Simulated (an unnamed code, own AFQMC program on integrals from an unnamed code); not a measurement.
# The oxygen atom (triplet): quantum Monte Carlo beside coupled cluster, cc-pVQZ, part 2 of 2

unnamed code, Gaussian basis, and an in-house AFQMC program on its integrals; all values are calculated; cc-pVQZ, frozen cores. The steps go on from the part before.

## Step 9: CCSDT(Q) on UHF

in.yaml

```yaml
crystal:
  periodic: [false, false, false]
  atoms:
    - {symbol: O, position_ang: [0.000000, 0.000000, 0.000000]}
basis:
  gaussian: {orbitals: cc-pVQZ}
magnetization: {spin_polarized: true, initial_magnetization: 2}
correlation: {method: ccsdt_q, electrons: outside_noble_gas}
```

Launch:

```sh
$ dft run in.yaml --threads 1 --pin off --events-out ev --progress --plain --max-ram 24576MiB --backend cuda --devices 0, --max-vram 18GiB
```

Output, cut to the lines that bear on the results:

```text
Functional definition: HF
  name "HF"
  cite "Fock, Z. Phys. 61, 126 (1930) doi:10.1007/BF01340294"
  parent pbe
[...]
576 factors; integrals over basis functions are off by at most 3.3e-8 eV
[...]
mean field -2035.88230379 eV, -74.8172946936 hartree, gradient 9.8e-7 eV, S^2 2.008514; 4 other end points of the search recorded, 0 dependent functions left out
1 core orbitals not correlated: weight in the atoms' cores, before any rotation towards them, 1.000 or more for the frozen orbitals, at most 0.000 for the correlated occupied ones
reference -2035.88230379 eV, -74.8172946936 hartree; 4, 2 occupied and 50, 52 virtual orbitals, 576 factors
second order -4.28830758 eV of doubles, -0.00000000 eV of singles
cycle   1  -4.59842561 eV  change   -3.1e-1 eV  update   3.3e-2
[...]
cycle  13  -4.80522851 eV  change    2.5e-7 eV  update   4.8e-8
perturbative correction -0.00196725 eV, -0.0000722952 hartree
Total energy: -2040.68949955 eV, -74.9939558794 hartree
```

Run time: 6.5 s. Hardware: 1 × NVIDIA H100 80GB HBM3 with 1 thread of AMD EPYC 7R13 (Zen 3), shared host.

From the report: ⟨S²⟩ of the determinant 2.009 (pure triplet: 2.00); correlation -4.8072 eV; T1 0.006; largest double amplitude 0.04.

## Step 10: Phaseless AFQMC, CISD trial on UHF

It reads the integrals that the CCSD(T) run on this determinant wrote.

Launch:

```sh
$ afqmc ham --method phaseless --trial cisd --walkers 4000 --populations 20 --least-time 60 --time-step 0.005 --steps-per-block 50 --equilibration-blocks 28 --max-blocks 4000 --target-error 9e-05 --factor-cut 1e-05 --start spin_pure --seed 4600 --release-times 0.24,0.5,1,1.5 --release-step 0.02 --release-every 3 --taylor-order 6
```

Output:

```text
orbitals 54  electrons 4 2  factors 338 of 338
reference energy -74.81729470 Eh
CCSD correlation -0.17258343 Eh in 9 cycles, weight of the determinant in the CISD state 0.9624
energy of the start -74.989779 Eh
 block  time / (1/Eh)  mean weight  energy / Eh
     1     0.250  0.9998  -74.990942
     2     0.500  0.9999  -74.992450
     3     0.750  0.9999  -74.992959
     4     1.000  1.0002  -74.993363
     5     1.250  1.0002  -74.993438
     6     1.500  1.0001  -74.993767
     7     1.750  1.0001  -74.993613
     8     2.000  0.9997  -74.993911
     9     2.250  0.9997  -74.993898
    10     2.500  0.9998  -74.993729
    11     2.750  1.0000  -74.993936
    12     3.000  1.0001  -74.993775
    13     3.250  0.9999  -74.993578
    14     3.500  1.0003  -74.993499
    15     3.750  1.0001  -74.993658
    16     4.000  1.0006  -74.994063
    17     4.250  1.0002  -74.993959
    18     4.500  1.0001  -74.993798
    19     4.750  1.0001  -74.994266
    20     5.000  0.9996  -74.993917
    21     5.250  1.0000  -74.993669
    22     5.500  0.9999  -74.993873
    23     5.750  1.0004  -74.993805
    24     6.000  0.9999  -74.993854
    25     6.250  1.0000  -74.993463
    26     6.500  0.9999  -74.993521
    27     6.750  0.9991  -74.993851
    28     7.000  1.0000  -74.993855
    29     7.250  0.9998  -74.993866
    30     7.500  1.0004  -74.994068
    31     7.750  1.0000  -74.993964
    32     8.000  1.0001  -74.993655
    33     8.250  1.0003  -74.993735
    34     8.500  1.0002  -74.994081
    35     8.750  1.0002  -74.994085
    36     9.000  1.0003  -74.993922
    37     9.250  1.0004  -74.993856
    38     9.500  0.9999  -74.993561
    39     9.750  1.0000  -74.994077
    40    10.000  1.0002  -74.993720
    41    10.250  0.9997  -74.993565
    42    10.500  1.0000  -74.993627
    43    10.750  0.9999  -74.993662
    44    11.000  0.9999  -74.993731
    45    11.250  1.0000  -74.993668
    46    11.500  1.0005  -74.993937
    47    11.750  0.9998  -74.993934
    48    12.000  0.9996  -74.993770
    49    12.250  1.0000  -74.993944
    50    12.500  1.0002  -74.993883
    51    12.750  0.9998  -74.993784
    52    13.000  1.0001  -74.993773
    53    13.250  0.9999  -74.993737
    54    13.500  1.0001  -74.993704
    55    13.750  1.0000  -74.993496
    56    14.000  1.0003  -74.994004
    57    14.250  0.9999  -74.993988
    58    14.500  0.9997  -74.993915
    59    14.750  0.9999  -74.993520
    60    15.000  0.9998  -74.993729
    61    15.250  1.0002  -74.993433
    62    15.500  1.0002  -74.993799
    63    15.750  1.0000  -74.993868
    64    16.000  0.9992  -74.993619
    65    16.250  1.0002  -74.993544
    66    16.500  0.9999  -74.993794
    67    16.750  0.9996  -74.993652
    68    17.000  1.0000  -74.993474
    69    17.250  0.9998  -74.993395
    70    17.500  1.0000  -74.993571
    71    17.750  1.0005  -74.993709
    72    18.000  1.0002  -74.993905
    73    18.250  0.9999  -74.993912
    74    18.500  1.0002  -74.993778
    75    18.750  0.9997  -74.994000
    76    19.000  0.9999  -74.993820
    77    19.250  1.0002  -74.993902
    78    19.500  0.9998  -74.993478
error from the spread of 20 populations
released: time / (1/Eh)  energy / Eh  error  mean overlap
  0.24  -74.993878  0.000048  0.9957
  0.50  -74.993875  0.000032  0.9937
  1.00  -74.993931  0.000036  0.9895
  1.50  -74.993928  0.000045  0.9879
energy -74.993772 +/- 0.000044 Eh
```

Energy -2040.6845 ± 0.0012 eV. Caveats: constraint bias not in the error.

## Step 11: Phaseless AFQMC, single-determinant trial on UHF

It reads the integrals that the CCSD(T) run on this determinant wrote.

Launch:

```sh
$ afqmc ham --method phaseless --trial hf --walkers 4000 --populations 20 --least-time 40 --time-step 0.005 --steps-per-block 20 --equilibration-blocks 112 --max-blocks 4000 --target-error 0.00045 --factor-cut 1e-05 --start spin_pure --seed 9751 --taylor-order 6
```

Output:

```text
orbitals 54  electrons 4 2  factors 338 of 338
reference energy -74.81729470 Eh
CCSD correlation -0.17258343 Eh in 9 cycles, weight of the determinant in the CISD state 0.9624
energy of the start -74.817484 Eh
 block  time / (1/Eh)  mean weight  energy / Eh
     1     0.100  1.0010  -74.897181
     2     0.200  1.0017  -74.935613
     3     0.300  1.0010  -74.955258
     4     0.400  1.0008  -74.963897
     5     0.500  1.0008  -74.972585
     6     0.600  1.0008  -74.976380
     7     0.700  1.0011  -74.980684
     8     0.800  1.0005  -74.985343
     9     0.900  1.0001  -74.987301
    10     1.000  1.0005  -74.989966
    13     1.300  0.9995  -74.991017
    17     1.700  1.0000  -74.994287
    21     2.100  0.9999  -74.994873
    25     2.500  0.9999  -74.995459
    29     2.900  1.0001  -74.993265
    33     3.300  0.9996  -74.992673
    37     3.700  1.0002  -74.995089
    41     4.100  0.9997  -74.993853
    45     4.500  0.9990  -74.992132
    49     4.900  1.0001  -74.993891
    53     5.300  0.9998  -74.994290
    57     5.700  1.0007  -74.996827
    61     6.100  1.0000  -74.990742
    65     6.500  1.0001  -74.993926
    69     6.900  1.0001  -74.990490
    73     7.300  1.0003  -74.993489
    77     7.700  1.0004  -74.991314
    81     8.100  0.9999  -74.992155
    85     8.500  0.9998  -74.993340
    89     8.900  0.9996  -74.992237
    93     9.300  0.9998  -74.994085
    97     9.700  1.0005  -74.990425
   101    10.100  0.9999  -74.990311
   105    10.500  0.9999  -74.990065
   109    10.900  1.0001  -74.993760
   113    11.300  0.9999  -74.989397
   117    11.700  1.0002  -74.996389
   121    12.100  0.9999  -74.990568
   125    12.500  1.0003  -74.991751
   129    12.900  1.0001  -74.989279
   133    13.300  1.0000  -74.989843
   137    13.700  0.9999  -74.987305
   141    14.100  0.9996  -74.987078
   145    14.500  0.9998  -74.989086
   149    14.900  1.0004  -74.991352
   153    15.300  0.9999  -74.993740
   157    15.700  1.0000  -74.991293
   161    16.100  0.9998  -74.995892
   165    16.500  0.9998  -74.992092
   169    16.900  1.0000  -74.988919
   173    17.300  0.9999  -74.987576
   177    17.700  1.0001  -74.987249
   181    18.100  0.9995  -74.990323
   185    18.500  0.9999  -74.990720
   189    18.900  0.9994  -74.991570
error from the spread of 20 populations
energy -74.990672 +/- 0.000433 Eh
```

Energy -2040.6001 ± 0.0118 eV. Caveats: constraint bias not in the error.

## Step 12: Free-projection AFQMC, CISD trial on UHF

It reads the integrals that the CCSD(T) run on this determinant wrote.

Launch:

```sh
$ afqmc ham --method free --trial cisd --walkers 4000 --time-step 0.03 --max-blocks 4000 --target-error 0.00018 --factor-cut 1e-05 --seed 8235 --times 0,0.3,0.6,1.2,1.8,2.4,3.6,4.8,6 --taylor-order 8
```

Output:

```text
orbitals 54  electrons 4 2  factors 338 of 338
reference energy -74.81729470 Eh
CCSD correlation -0.17258343 Eh in 9 cycles, weight of the determinant in the CISD state 0.9624
repeat  energy at the last time / Eh  error
    10  -74.994225  0.000168
    20  -74.994128  0.000094
    30  -74.994142  0.000070
time / (1/Eh)  energy / Eh  error  mean overlap
  0.00  -74.989881  0.000005  1.0390
  0.30  -74.993368  0.000018  1.0322
  0.60  -74.993801  0.000018  1.0265
  1.20  -74.993924  0.000021  1.0182
  1.80  -74.993972  0.000028  1.0080
  2.40  -74.993927  0.000029  1.0039
  3.60  -74.994048  0.000040  0.9817
  4.80  -74.993884  0.000056  0.9739
  6.00  -74.994137  0.000068  0.9474
energy -74.994137 +/- 0.000068 Eh
```

Energy -2040.6944 ± 0.0018 eV. Caveats: remainder of the start not in the error.

## Step 13: All levels side by side

On the UHF determinant, counted from CCSDT(Q) (a yardstick, not exact):

```csv
level,energy (eV),from CCSDT(Q) (kcal/mol),statistical error (kcal/mol)
HF,-2035.8823,+110.86,
MP2,-2040.1706,+11.97,
CCSD,-2040.5785,+2.56,
CCSD(T),-2040.6789,+0.24,
CCSDT(Q),-2040.6895,0.00,
"Phaseless AFQMC, CISD trial, step 0.005, 4000 walkers",-2040.6845,+0.12,0.03
"Phaseless AFQMC, single-determinant trial, step 0.005, 4000 walkers",-2040.6001,+2.06,0.27
"Free-projection AFQMC, CISD trial, step 0.03, 4000 walkers",-2040.6944,-0.11,0.04
```

The functionals' totals stand on their own zeros and serve differences with other points: PBE -2041.171 eV; r2SCAN -2042.504 eV; PBE0 -2041.410 eV; B3LYP -2043.526 eV; wB97M-V -2042.997 eV; B2PLYP -2042.439 eV.

## Step 14: Results

This closing draws on all 2 parts.

| quantity | value |
| --- | --- |
| CCSD(T) on UHF from CCSDT(Q) | +0.24 kcal/mol |
| Phaseless AFQMC, CISD trial on UHF from CCSDT(Q) | +0.12 ± 0.03 kcal/mol |
| Phaseless AFQMC, single-determinant trial on UHF from CCSDT(Q) | +2.06 ± 0.27 kcal/mol |
| Free-projection AFQMC, CISD trial on UHF from CCSDT(Q) | -0.11 ± 0.04 kcal/mol |

What this shows: On UHF the phaseless walk with the CISD trial lies +0.12 kcal/mol from CCSDT(Q), 4 times its error bar. A single-determinant trial moves the result by +1.95 kcal/mol. Free projection has no constraint; at the last time it gives -0.11 ± 0.04 kcal/mol, and from a start that isn't spin pure other spins can mix in. Error bars are statistical and leave out the constraint, the time step and what remains of the start.
